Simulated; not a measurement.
# The cluster K₃H₃+ (doublet): a spread of methods and bases

Aim: run the cluster K₃H₃+ (doublet) under a spread of inputs, and see what each costs and gives.

The runs use an electronic-structure code, Gaussian basis; the settings change from run to run.

1 further run of the same task is left out (set aside as unsound or not needed).

**1. The geometry**

The geometry comes from an earlier relaxation with B3LYP-D4 in a triple-zeta def2 set; it is a stationary point.

6 atoms, charge 1, spin multiplicity 2.

Atoms are counted from 1 here; the program's logs count them from 0.

Angles: K2–K1–H4 13.1°, K1–K2–H4 13.1°, K1–H4–K2 153.8°.

As a file:

```xyz
6
charge 1, multiplicity 2
K     2.82962   -2.82021    0.46389
K    -0.12852    0.62135   -0.10059
K    -1.85890   -3.15741    3.01837
H     1.70125   -0.85186   -0.13181
H    -1.56166    3.11718   -1.39113
H    -0.98179    3.09095   -1.85874
```

**2. wB97/def2-TZVP**

This run has restricted open-shell orbitals, atoms shaken by 0.08 Å.

Input file in.yaml:

```yaml
crystal:
  periodic: [false, false, false]
  atoms:
    - {symbol: K, position_ang: [2.894487, -2.707915, 0.429365]}
    - {symbol: K, position_ang: [-0.082287, 0.501275, -0.019198]}
    - {symbol: K, position_ang: [-1.835740, -3.105569, 2.969059]}
    - {symbol: H, position_ang: [1.796175, -0.893159, -0.104942]}
    - {symbol: H, position_ang: [-1.615643, 3.193689, -1.373818]}
    - {symbol: H, position_ang: [-0.986015, 3.145094, -1.916609]}
basis:
  gaussian: {orbitals: def2-TZVP}
total_charge: 1
magnetization: {spin_polarized: false, initial_magnetization: 1}
hamiltonian: {xc: {name: wB97}}
output: {forces: true}
```

Launch:

```sh
dft run in.yaml --threads 4 --pin off --events-out ev --progress --plain --max-ram 3916MiB
```

Output:

```text
Functional definition: wB97
  name "wB97"
  cite "Chai & Head-Gordon, J. Chem. Phys. 128, 084106 (2008) doi:10.1063/1.2834918"
  cite "Becke, J. Chem. Phys. 107, 8554 (1997) doi:10.1063/1.475007"
  parameter omega = 0.4/bohr
  parameter cx1 = 1.13116
  parameter cx2 = -2.74915
  parameter cx3 = 12.0900
  parameter cx4 = -5.71642
  parameter css1 = -2.55352
  parameter css2 = 11.8926
  parameter css3 = -26.9452
  parameter css4 = 17.0927
  parameter cos1 = 3.99051
  parameter cos2 = -17.0066
  parameter cos3 = 1.07292
  parameter cos4 = 8.88211
  # The coefficients of nought are those of the uniform gas.
  exchange = spin_sum(e_x_unif_sr(omega)*poly(b97_u_x, 1, cx1, cx2, cx3, cx4)) + exact_x_lr(omega)
  correlation = spin_sum(e_c_pw_same_spin*poly(b97_u_same, 1, css1, css2, css3, css4))
      + integral(e_c_pw_opposite_spin*poly(b97_u_opposite, 1, cos1, cos2, cos3, cos4))
1107 factors; their error is unknown
459 factors; integrals over basis functions are off by at most 4.0e-5 eV
mean field evaluation 1: about -49016.7425 eV, gradient 1.8e1 eV
mean field evaluation 2: about -49018.4334 eV, gradient 6.6e0 eV
mean field evaluation 4: about -49018.6194 eV, gradient 3.9e-1 eV
mean field evaluation 8: about -49018.6283 eV, gradient 3.8e-2 eV
mean field evaluation 16: about -49018.5888 eV, gradient 3.7e-4 eV
mean field evaluation 32: about -48995.4719 eV, gradient 9.3e1 eV
mean field evaluation 64: about -48946.9716 eV, gradient 5.9e1 eV
mean field evaluation 96: about -48930.2746 eV, gradient 6.2e1 eV
mean field evaluation 128: about -49018.5888 eV, gradient 7.5e-5 eV
mean field -49018.58877311 eV, -1801.3999114191 hartree, gradient 3.5e-5 eV, S^2 0.750000; 5 other end points of the search recorded, 0 dependent functions left out
the calculation of the forces begins
reference -49018.58876831 eV, -1801.3999112427 hartree; 30, 29 occupied and 87, 88 virtual orbitals, 1107 factors
Total energy: -49018.58876831 eV, -1801.3999112427 hartree
Atom 0 at     2.894487    -2.707915     0.429365 Å, force     0.307381    -0.437138     0.108898 eV/Å
Atom 1 at    -0.082287     0.501275    -0.019198 Å, force    -0.046502     0.073531    -0.026986 eV/Å
Atom 2 at    -1.835740    -3.105569     2.969059 Å, force    -0.078333    -0.038955     0.061354 eV/Å
Atom 3 at     1.796175    -0.893159    -0.104942 Å, force    -0.193077     0.425217    -0.157767 eV/Å
Atom 4 at    -1.615643     3.193689    -1.373818 Å, force     1.851832    -0.153876    -1.585720 eV/Å
Atom 5 at    -0.986015     3.145094    -1.916609 Å, force    -1.841300     0.131222     1.600221 eV/Å
Dipole moment:    -0.021107    -0.410558     0.264486 e Å
```

Wall time 29 s (4 threads of Arm Neoverse V1, shared host); peak memory 0.65 GiB.

Largest force 2.443 eV/Å.

**3. LC-wPBE/STO-3G**

This run has charge +2, multiplicity 1, coordinates scaled by 1.25, relativity set to scalar.

Input file in.yaml:

```yaml
crystal:
  periodic: [false, false, false]
  atoms:
    - {symbol: K, position_ang: [3.537027, -3.525265, 0.579858]}
    - {symbol: K, position_ang: [-0.160646, 0.776689, -0.125736]}
    - {symbol: K, position_ang: [-2.323624, -3.946758, 3.772958]}
    - {symbol: H, position_ang: [2.126562, -1.064827, -0.164756]}
    - {symbol: H, position_ang: [-1.952068, 3.896479, -1.738909]}
    - {symbol: H, position_ang: [-1.227238, 3.863682, -2.323427]}
basis:
  gaussian: {orbitals: STO-3G}
total_charge: 2
hamiltonian: {xc: {name: LC-wPBE}, pseudopotentials: {relativity: scalar}}
output: {forces: true}
```

Same command.

Output:

```text
Functional definition: LC-wPBE
  name "LC-wPBE"
  cite "Vydrov & Scuseria, J. Chem. Phys. 125, 234109 (2006) doi:10.1063/1.2409292"
  cite "Heyd & Scuseria, J. Chem. Phys. 120, 7274 (2004) doi:10.1063/1.1668634"
  cite "Ernzerhof & Perdew, J. Chem. Phys. 109, 3313 (1998) doi:10.1063/1.476928"
  cite "Perdew, Burke & Ernzerhof, Phys. Rev. Lett. 77, 3865 (1996) doi:10.1103/PhysRevLett.77.3865"
  parent pbe
  parameter omega = 0.4/bohr
  exchange = pbe_x_sr(omega) + exact_x_lr(omega)
  correlation = pbe_c
503 factors; integrals over basis functions are off by at most 5.2e-4 eV
210 factors; integrals over basis functions are off by at most 4.8e-5 eV
mean field evaluation 1: about -48648.5661 eV, gradient 1.6e1 eV
mean field evaluation 2: about -48650.6498 eV, gradient 7.3e0 eV
mean field evaluation 4: about -48651.0445 eV, gradient 5.7e-1 eV
mean field evaluation 8: about -48650.9981 eV, gradient 2.1e-2 eV
mean field -48650.99810057 eV, -1787.8912033650 hartree, gradient 2.0e-5 eV, S^2 0.000000; 0 other end points of the search recorded, 0 dependent functions left out
the calculation of the forces begins
reference -48650.99810058 eV, -1787.8912033654 hartree; 29, 29 occupied and 13, 13 virtual orbitals, 503 factors
Total energy: -48650.99810058 eV, -1787.8912033654 hartree
Relativity: scalar
Atom 0 at     3.537027    -3.525265     0.579858 Å, force    -0.777619     1.698993    -0.613014 eV/Å
Atom 1 at    -0.160646     0.776689    -0.125736 Å, force     1.625493    -1.049454    -0.194563 eV/Å
Atom 2 at    -2.323624    -3.946758     3.772958 Å, force    -0.165040    -0.116334     0.152429 eV/Å
Atom 3 at     2.126562    -1.064827    -0.164756 Å, force    -0.703875    -0.486733     0.626284 eV/Å
Atom 4 at    -1.952068     3.896479    -1.738909 Å, force     4.422595    -0.221816    -3.544220 eV/Å
Atom 5 at    -1.227238     3.863682    -2.323427 Å, force    -4.401554     0.175344     3.573083 eV/Å
Dipole moment:    -1.462016    -1.438865     1.632089 e Å
```

Wall time 0.75 s (4 threads of Arm Neoverse V1, shared host).

Largest force 5.672 eV/Å.

**4. revPBE/def2-SVPD**

Input file in.yaml:

```yaml
crystal:
  periodic: [false, false, false]
  atoms:
    - {symbol: K, position_ang: [2.829622, -2.820212, 0.463886]}
    - {symbol: K, position_ang: [-0.128517, 0.621351, -0.100589]}
    - {symbol: K, position_ang: [-1.858899, -3.157406, 3.018366]}
    - {symbol: H, position_ang: [1.701249, -0.851861, -0.131805]}
    - {symbol: H, position_ang: [-1.561655, 3.117184, -1.391127]}
    - {symbol: H, position_ang: [-0.981791, 3.090945, -1.858742]}
basis:
  gaussian: {orbitals: def2-SVPD}
total_charge: 1
magnetization: {spin_polarized: true, initial_magnetization: 1}
hamiltonian: {xc: {name: revPBE}}
scf: {omitted_lower_state_checks: [starts]}
```

Launched as before.

Output:

```text
Functional definition: revPBE
  name "revPBE"
  cite "Zhang & Yang, Phys. Rev. Lett. 80, 890 (1998) doi:10.1103/PhysRevLett.80.890"
  cite "Perdew, Burke & Ernzerhof, Phys. Rev. Lett. 77, 3865 (1996) doi:10.1103/PhysRevLett.77.3865"
  parameter kappa = 1.245
  parameter beta = 0.06672455060314922
  exchange = pbe_x(kappa = kappa, mu = beta*pi^2/3)
  correlation = pbe_c(beta = beta)
these checks for a lower state are left out or cut short: starts
1086 factors; their error is unknown
mean field evaluation 1: about -48993.1766 eV, gradient 2.2e1 eV
mean field evaluation 2: about -48931.4901 eV, gradient 3.1e1 eV
mean field evaluation 4: about -49003.4270 eV, gradient 4.2e0 eV
mean field evaluation 8: about -49003.5560 eV, gradient 8.9e-2 eV
mean field evaluation 16: about -49003.5561 eV, gradient 3.0e-5 eV
mean field -49003.55607770 eV, -1800.8474700521 hartree, gradient 3.0e-5 eV, S^2 0.750385; 0 other end points of the search recorded, 0 dependent functions left out
reference -49003.55619400 eV, -1800.8474743263 hartree; 30, 29 occupied and 75, 76 virtual orbitals, 1086 factors
Total energy: -49003.55619400 eV, -1800.8474743263 hartree
Checks for a lower state left out: starts
```

Wall time 2.9 s (4 threads of Arm Neoverse V1, shared host).

⟨S²⟩ 0.750.

**5. The runs in one table**

| level | charge | multiplicity | geometry | functions | energy (eV) | time |
| --- | --- | --- | --- | --- | --- | --- |
| wB97/def2-TZVP | 1 | 2 | shaken | 117 | -49018.589 | 29 s |
| LC-wPBE/STO-3G | 2 | 1 | scaled | 42 | -48650.998 | 0.75 s |
| revPBE/def2-SVPD | 1 | 2 | relaxed | 105 | -49003.556 | 2.9 s |

**6. Results**

| quantity | value |
| --- | --- |
| runs | 3 |
| quickest | LC-wPBE/STO-3G, 0.75 s |
| slowest | wB97/def2-TZVP, 29 s |

What this shows: The runs differ in state or geometry as well as level, so their energies can't be set against each other. wB97/def2-TZVP took 38 times as long as LC-wPBE/STO-3G. The jobs differ in tasks and options as well as level.
